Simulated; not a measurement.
# HfCo3B2 (P6/mmm): convergence with wavefunction cutoff

Aim: find how far wavefunction cutoff must go before the results for HfCo3B2 settle, at r2SCAN. This setting moves, with any that are tied to it; all else stays.

All numbers are computed with an electronic-structure code; they aren't measurements. Logs are shortened: lines on timing, memory, paths and dates and some standing lists are left out, and cuts for length are marked.

### 1 Starting point

It takes space group P6/mmm (No. 191, hexagonal). Conventional cell: a = 4.840 Å, b = 4.840 Å, c = 3.036 Å, α = 90.00°, β = 90.00°, γ = 120.00°. Hf (site symmetry 6/mmm) has 6 B at 2.79 Å and 12 Co at 2.86 Å and 2 Hf at 3.04 Å as nearest neighbours. Co (site symmetry mmm) is surrounded by 4 B at 2.06 Å. B (site symmetry -6m2) is surrounded by 6 Co at 2.06 Å.

### 2 With wavefunction cutoff 200 eV


File input.yaml:

```yaml
crystal:
  lattice:
    - [4.84, 0.0, 0.0]
    - [-2.42, 4.1915629543, 0.0]
    - [0.0, 0.0, 3.036]
  atoms:
    - { symbol: Hf, position: [0.0, 0.0, 0.0] }
    - { symbol: Co, position: [0.0, 0.5, 0.5], spin: 2.0 }
    - { symbol: Co, position: [0.5, 0.5, 0.5], spin: 2.0 }
    - { symbol: Co, position: [0.5, 0.0, 0.5], spin: 2.0 }
    - { symbol: B, position: [0.6666666667, 0.3333333333, 0.0] }
    - { symbol: B, position: [0.3333333333, 0.6666666667, 0.0] }
hamiltonian:
  xc: r2scan
  pseudopotentials: { kind: paw }
magnetization:
  spin_polarized: true
kpoints:
  mp_grid: { grid: [5, 5, 7] }
scf:
  occupations: { method: cold, width: 0.05 }
output:
  forces: true
  stress: true
  eigenvalues: true
basis:
  ecutwfc: "200 eV"
```

Potentials or basis: built-in PAW.

Started as:

```bash
dft run input.yaml --threads 2 --pin off --max-ram 5632MiB --backend cpu --events-out ev --progress --plain --runs-dir out
```

The program printed:

```text
Warning: basis.ecutwfc = 200 eV is below the records' recommended 500 eV, and the density's cutoff is lower with it unless basis.ecutrho_ratio is high enough to keep the records' density cutoff: compare with a run at a higher cutoff
Warning: RAYON_NUM_THREADS=2 ignored (pool sized by the plan → 2); use --threads N
Engine: dft, x86_64-unknown-linux-gnu
Pseudopotentials: kind: paw
Pseudopotential: Hf, paw, valence charge 26, recommended cutoff 500 eV (meta_gga), Hf.paw
Pseudopotential: Co, paw, valence charge 17, recommended cutoff 500 eV (meta_gga), Co.paw
Pseudopotential: B, paw, valence charge 3, recommended cutoff 500 eV (meta_gga), B.paw
Functional definition: r2SCAN
  parameter k0 = 0.174
  parameter k1 = 0.065
  parameter a1 = 4.9479
  exchange = r2scan_x(k0 = k0, k1 = k1, a1 = a1)
  correlation = r2scan_c
Crystal: 6 atoms, lattice volume = 61.592 Å³
Basis set: ecut = 200 eV, 403 PW (Γ), exchange–correlation on 96×96×60 points (64 copies of the dense FFT grid, shifted against one another)
Bands: 54, of which v1, the nominal top of the filled ones, is band 42 counted from 1 (41 counted from 0)
Symmetry: 24 space group operations
Space group: P6/mmm (ITA 191), of the structure as read, at distance tolerance 3.9e-5 Å
Magnetic group: BNS 191.233 (UNI 1463), of the structure as read, at distance tolerance 3.9e-5 Å
k-points: 20 of 175
Non-local potential: Hf, projectors of the file, l = 0: 3, l = 1: 2, l = 2: 2, l = 3: 3
Non-local potential: Co, projectors of the file, l = 0: 3, l = 1: 2, l = 2: 3, l = 3: 1
Non-local potential: B, projectors of the file, l = 0: 2, l = 1: 2, l = 2: 1
PAW form: soft (Blöchl's): semilocal exchange-correlation on the pseudo side does not see the compensation charge
PAW frozen core: Hf, regenerated for the run's functional (the file was generated under x = pbe(κ = 0.804, μ = 0.2195149727645171), c = pbe(β = 0.06672455060314922))
PAW frozen core: Co, regenerated for the run's functional (the file was generated under x = pbe(κ = 0.804, μ = 0.2195149727645171), c = pbe(β = 0.06672455060314922))
PAW frozen core: B, regenerated for the run's functional (the file was generated under x = pbe(κ = 0.804, μ = 0.2195149727645171), c = pbe(β = 0.06672455060314922))
PAW one-centre angular grid: Hf, 974 points (default); XC on 160 Gauss nodes
PAW one-centre angular grid: Co, 590 points (default); XC on 160 Gauss nodes
PAW one-centre angular grid: B, 302 points (default); XC on 160 Gauss nodes
[... 39 lines left out ...]
this state was not tested for a lower state beside it, because cold or Methfessel-Paxton smearing, or corrected tetrahedra, fill the levels in a way that the test cannot read (fill_not_monotonic; see scf.lower_state_search)
SCF converged after 26 iterations
Magnetization: 1.3207 μB (42.1604 up, 40.8396 down)
Absolute magnetization: 1.6650 μB (∫|ρ↑−ρ↓|, with the PAW one-centre terms)
Spin contamination: 0.0909 ħ² per cell (⟨S²⟩ above its minimum at these occupations)
Per-site moments (μB) at R_I (Å): [(0.006769980134710766, 1.152679812434794), (0.4554689015702581, 0.8510363200966677), (0.45546890157025804, 0.8510363200966681), (0.45546890157025866, 0.8510363200966677), (-0.005304747636254841, 0.8510363200966677), (-0.005304747636254904, 0.8510363200966677)]
Free energy (F): -31370.244836 eV
Harris-Foulkes:  -31370.244836 eV  (|F-HF|=1.30e-8)
Internal energy: -31370.244507 eV  (E = F + TS)
E sigma→0 (E₀):  -31370.244726 eV
Entropy (-TS):   -0.000329 eV (-0.055 meV/atom)
Fermi energy:    18.871491 eV
--- Per-component energies (eV) ---
  E_band       = -853.824805
  E_kinetic    = 1989.113636
  E_local      = -13964.253459  (includes V_loc(G=0)·N_el)
  E_nonlocal   = 389.448747
  E_hartree    = 6196.856268
  E_xc         = -819.076377
  E_vxc        = -1065.381008  (∫ρ·V_xc dr)
  E_paw        = -11936.621091  (= ΣΔE_a)
  E_vpaw       = -657.943846  (= ΣTr[D̂ρ^β])
  E_aug_tail   = 0.022399  (compensation charges beyond the density's cutoff)
  E_vtau       = 61.457376  (kinetic-family band-sum trace: ∫τ·v_τ [+ j·A + Jᵃ·Aᵃ] dr)
  E_ewald      = -13225.133649
  E_core_change = -0.600981  (= ΣΔE_core)
  E_smearing   = -0.000329  (= −TS)
  E_closure    = 0.000000  (closes the sum)
  Σ components = -31370.244836   (vs F -31370.244836, Δ=0.00e0)
--- Forces (eV/Å), atoms counted from 1 ---
  atom   1  Hf     0.00000000    -0.00000000     0.00000000
  atom   2  Co     0.00000000     0.00000000     0.00000000
  atom   3  Co     0.00000000     0.00000000     0.00000000
  atom   4  Co     0.00000000     0.00000000     0.00000000
  atom   5  B     -0.00000000    -0.00000000     0.00000000
  atom   6  B     -0.00000000     0.00000000     0.00000000
  max |Σ_I F_I| component: 7.40e-17 eV/Å
--- Stress (GPa, compression-positive) ---
      -13.495377       0.000000       0.000000
        0.000000     -13.495377       0.000000
        0.000000       0.000000       4.569287
  P = ⅓ Tr σ = -7.4738 GPa (-74.738 kbar)
--- Band table (eV; the first three rows and the last of 40) ---
  k-point 0 ↑: bands = ["-80.5814", "-80.5806", "-80.5806", "-47.1074", "-44.1046", "-44.0451", "-43.9534", "-43.9534", "-43.8102", "-43.8102", "-43.7106", "-43.4065", "-43.4065", "-14.2476", "-14.2476", "-13.8996", "0.3611", "0.3694", "0.3813", "0.4603", "0.4603", "0.4616", "0.4616", "7.3908", "12.9467", "12.9467", "13.2510", "13.8644", "14.4152", "14.4504", "15.6997", "15.6997", "16.5819", "16.5819", "17.1485", "17.1485", "17.4230", "17.6269", "17.6269", "17.6573", "18.1366", "18.1366", "18.9693", "19.3902", "19.3902", "20.2598", "23.5484", "23.5484", "25.4403", "25.4403", "25.6557", "27.4572", "27.4572", "28.2915"]
  k-point 1 ↑: bands = ["-80.9953", "-80.6035", "-80.6035", "-47.1081", "-44.3408", "-44.1207", "-44.1207", "-43.9060", "-43.8780", "-43.8780", "-43.5358", "-43.5358", "-43.5328", "-14.2352", "-14.2352", "-14.0965", "0.3701", "0.3758", "0.3758", "0.3892", "0.4350", "0.4385", "0.4385", "7.7344", "12.6932", "13.1943", "13.1943", "14.1341", "14.3689", "15.0385", "15.6877", "15.6877", "15.8936", "15.8936", "17.0548", "17.0548", "17.2545", "17.3497", "17.3497", "18.2845", "18.4814", "18.4814", "18.6901", "19.1283", "19.1283", "20.3063", "23.0648", "23.0648", "25.4199", "25.4199", "25.6105", "26.3737", "28.7179", "28.7179"]
  k-point 2 ↑: bands = ["-80.6365", "-80.5791", "-80.5791", "-47.0881", "-44.0188", "-44.0188", "-43.9831", "-43.9382", "-43.8546", "-43.8546", "-43.5593", "-43.5593", "-43.5036", "-14.2983", "-14.2162", "-14.2162", "0.3952", "0.4117", "0.4117", "0.4237", "0.4329", "0.4329", "0.4490", "8.7278", "11.9689", "13.8559", "14.2407", "14.2407", "15.1843", "15.1843", "15.2101", "15.8267", "15.8267", "16.0213", "17.1315", "17.1315", "17.3824", "17.3824", "17.3883", "17.7924", "18.2499", "18.3309", "18.3309", "18.6378", "18.6378", "21.9531", "23.2513", "23.2513", "24.0899", "25.2468", "25.2468", "25.4327", "29.2250", "29.2250"]
  k-point 19 ↓: bands = ["-79.8420", "-79.5870", "-79.4153", "-47.0606", "-43.2860", "-43.1764", "-43.0132", "-42.9934", "-42.9165", "-42.8748", "-42.8371", "-42.7781", "-42.7162", "-14.3841", "-14.1713", "-14.1687", "0.4218", "0.4316", "0.4460", "0.4468", "0.4810", "0.5059", "0.5440", "11.0601", "11.1073", "13.5734", "13.7284", "14.3516", "15.2700", "15.3578", "15.6632", "15.9457", "16.3162", "17.1724", "17.3423", "17.5914", "17.6438", "17.8084", "18.4073", "18.5700", "19.0232", "19.0747", "19.2671", "20.3782", "21.1747", "21.5075", "22.1278", "22.7692", "24.4434", "24.7673", "25.5448", "26.4514", "28.2144", "30.4187"]
```

It took 5.5 s on 2 threads of AMD EPYC 9R45 (Zen 5), shared host; peak memory 0.49 GiB.

Results:

```yaml
Free_energy: -31370.2448 eV
Pressure: -7.5 GPa
Band_gap_on_the_k_mesh: none (metal or under the smearing width)
Net_moment: 1.32 μB per cell
Absolute_moment: 1.66 μB per cell
Site_moments: Hf +0.01; Co +0.46; B -0.01 μB
```

### 3 With wavefunction cutoff 250 eV

input.yaml, as its differences from that of step 2:

```diff
@@ -26,2 +26,2 @@
 basis:
-  ecutwfc: "200 eV"
+  ecutwfc: "250 eV"
```

Potentials or basis: built-in PAW.

Started as:

```bash
dft run input.yaml --threads 2 --pin off --max-ram 5632MiB --backend cpu --events-out ev --progress --plain --runs-dir out
```

Wall time 6 s (2 threads of AMD EPYC 9R45 (Zen 5), shared host); peak memory 0.51 GiB.

What came out:

| Item | Value |
| --- | --- |
| Free energy | -31429.7556 eV |
| Pressure | -9.3 GPa |
| Band gap on the k mesh | none (metal or under the smearing width) |
| Net moment | 0.00 μB per cell |
| Absolute moment | 0.00 μB per cell |

### 4 With wavefunction cutoff 300 eV

input.yaml, as its differences from that of step 3:

```diff
@@ -26,2 +26,2 @@
 basis:
-  ecutwfc: "250 eV"
+  ecutwfc: "300 eV"
```

Started as:

```bash
dft run input.yaml --threads 2 --pin off --max-ram 5632MiB --backend cpu --events-out ev --progress --plain --runs-dir out
```

It took 6.8 s on 2 threads of AMD EPYC 9R45 (Zen 5), shared host; peak memory 0.55 GiB.

What came out:

```
Free energy            : -31441.6933 eV
Pressure               : -4.3 GPa
Band gap on the k mesh : none (metal or under the smearing width)
Net moment             : 0.35 μB per cell
Absolute moment        : 0.44 μB per cell
Site moments           : Hf -0.02; Co +0.12; B +0.00 μB
```

### 5 With wavefunction cutoff 350 eV

input.yaml, as its differences from that of step 4:

```diff
@@ -26,2 +26,2 @@
 basis:
-  ecutwfc: "300 eV"
+  ecutwfc: "350 eV"
```

Started as:

```bash
dft run input.yaml --threads 2 --pin off --max-ram 5632MiB --backend cpu --events-out ev --progress --plain --runs-dir out
```

Wall time 7.7 s (2 threads of AMD EPYC 9R45 (Zen 5), shared host); peak memory 0.58 GiB.

What came out:

| Quantity | Value |
| --- | --- |
| Free energy | -31443.5395 eV |
| Pressure | -5.7 GPa |
| Band gap on the k mesh | none (metal or under the smearing width) |
| Net moment | 0.36 μB per cell |
| Absolute moment | 0.45 μB per cell |
| Site moments | Hf -0.02; Co +0.13; B +0.00 μB |

### 6 With wavefunction cutoff 400 eV

input.yaml, as its differences from that of step 5:

```diff
@@ -26,2 +26,2 @@
 basis:
-  ecutwfc: "350 eV"
+  ecutwfc: "400 eV"
```

Potentials or basis: built-in PAW.

Started as:

```bash
dft run input.yaml --threads 2 --pin off --max-ram 5632MiB --backend cpu --events-out ev --progress --plain --runs-dir out
```

Wall time 8.3 s (2 threads of AMD EPYC 9R45 (Zen 5), shared host); peak memory 0.61 GiB.

It converged, with:

```
Free energy            : -31443.6965 eV
Pressure               : -5.9 GPa
Band gap on the k mesh : none (metal or under the smearing width)
Net moment             : 0.36 μB per cell
Absolute moment        : 0.46 μB per cell
Site moments           : Hf -0.02; Co +0.13; B +0.00 μB
```

### 7 With wavefunction cutoff 450 eV

input.yaml, as its differences from that of step 6:

```diff
@@ -26,2 +26,2 @@
 basis:
-  ecutwfc: "400 eV"
+  ecutwfc: "450 eV"
```

Started as:

```bash
dft run input.yaml --threads 2 --pin off --max-ram 5632MiB --backend cpu --events-out ev --progress --plain --runs-dir out
```

Wall time 9.6 s (2 threads of AMD EPYC 9R45 (Zen 5), shared host); peak memory 0.66 GiB.

Results (log left out):

* Free energy: -31443.7102 eV
* Pressure: -5.9 GPa
* Band gap on the k mesh: none (metal or under the smearing width)
* Net moment: 0.36 μB per cell
* Absolute moment: 0.46 μB per cell
* Site moments: Hf -0.02; Co +0.13; B +0.00 μB

### 8 With wavefunction cutoff 500 eV

input.yaml, as its differences from that of step 7:

```diff
@@ -26,2 +26,2 @@
 basis:
-  ecutwfc: "450 eV"
+  ecutwfc: "500 eV"
```

Started as:

```bash
dft run input.yaml --threads 2 --pin off --max-ram 5632MiB --backend cpu --events-out ev --progress --plain --runs-dir out
```

Wall time 10 s (2 threads of AMD EPYC 9R45 (Zen 5), shared host); peak memory 0.68 GiB.

The run converged. Its results:

```
Free energy            : -31443.7178 eV
Pressure               : -5.9 GPa
Band gap on the k mesh : none (metal or under the smearing width)
Net moment             : 0.36 μB per cell
Absolute moment        : 0.46 μB per cell
Site moments           : Hf -0.02; Co +0.13; B +0.00 μB
```

### 9 With wavefunction cutoff 600 eV

input.yaml, as its differences from that of step 8:

```diff
@@ -26,2 +26,2 @@
 basis:
-  ecutwfc: "500 eV"
+  ecutwfc: "600 eV"
```

Potentials or basis: built-in PAW.

Started as:

```bash
dft run input.yaml --threads 2 --pin off --max-ram 5632MiB --backend cpu --events-out ev --progress --plain --runs-dir out
```

Wall time 15 s (2 threads of AMD EPYC 9R45 (Zen 5), shared host); peak memory 0.75 GiB.

It converged, with:

```yaml
Free_energy: -31443.7214 eV
Pressure: -5.9 GPa
Band_gap_on_the_k_mesh: none (metal or under the smearing width)
Net_moment: 0.36 μB per cell
Absolute_moment: 0.46 μB per cell
Site_moments: Hf -0.02; Co +0.13; B +0.00 μB
```

### 10 With wavefunction cutoff 800 eV

input.yaml, as its differences from that of step 9:

```diff
@@ -26,2 +26,2 @@
 basis:
-  ecutwfc: "600 eV"
+  ecutwfc: "800 eV"
```

Started as:

```bash
dft run input.yaml --threads 2 --pin off --max-ram 5632MiB --backend cpu --events-out ev --progress --plain --runs-dir out
```

Wall time 22 s (2 threads of AMD EPYC 9R45 (Zen 5), shared host); peak memory 0.94 GiB.

It converged, with:

| Quantity | Value |
| --- | --- |
| Free energy | -31443.7247 eV |
| Pressure | -5.9 GPa |
| Band gap on the k mesh | none (metal or under the smearing width) |
| Net moment | 0.36 μB per cell |
| Absolute moment | 0.46 μB per cell |
| Site moments | Hf -0.02; Co +0.13; B +0.00 μB |

### 11 Summary

```csv
wavefunction cutoff,"energy less the tightest run, at zero smearing (meV/atom)",pressure (GPa),absolute moment (μB),SCF cycles,CPU time (s),peak memory (GiB)
200 eV,12246.75,-7.47,1.66,26,10,0.49
250 eV,2328.32,-9.33,0.00,27,11,0.51
300 eV,338.51,-4.30,0.44,28,13,0.55
350 eV,30.86,-5.69,0.45,27,15,0.58
400 eV,4.69,-5.89,0.46,27,16,0.61
450 eV,2.41,-5.92,0.46,26,18,0.66
500 eV,1.14,-5.93,0.46,26,20,0.68
600 eV,0.54,-5.93,0.46,28,28,0.75
800 eV,0.00,-5.93,0.46,28,42,0.94
```

Against the tightest run, the energy stays within 1 meV/atom from 600 eV on; the pressure stays within 0.1 GPa from 400 eV on; the absolute moment stays within 0.02 μB from 350 eV on. The tightest run that finished is the yardstick and may itself not be fully converged.

Caveats: the magnetic or orbital state may not be the lowest; the PAW data sets come from PBE, with cores solved anew for the run's functional, which leaves a small shift of forces and pressure; the starting moments weren't kept.
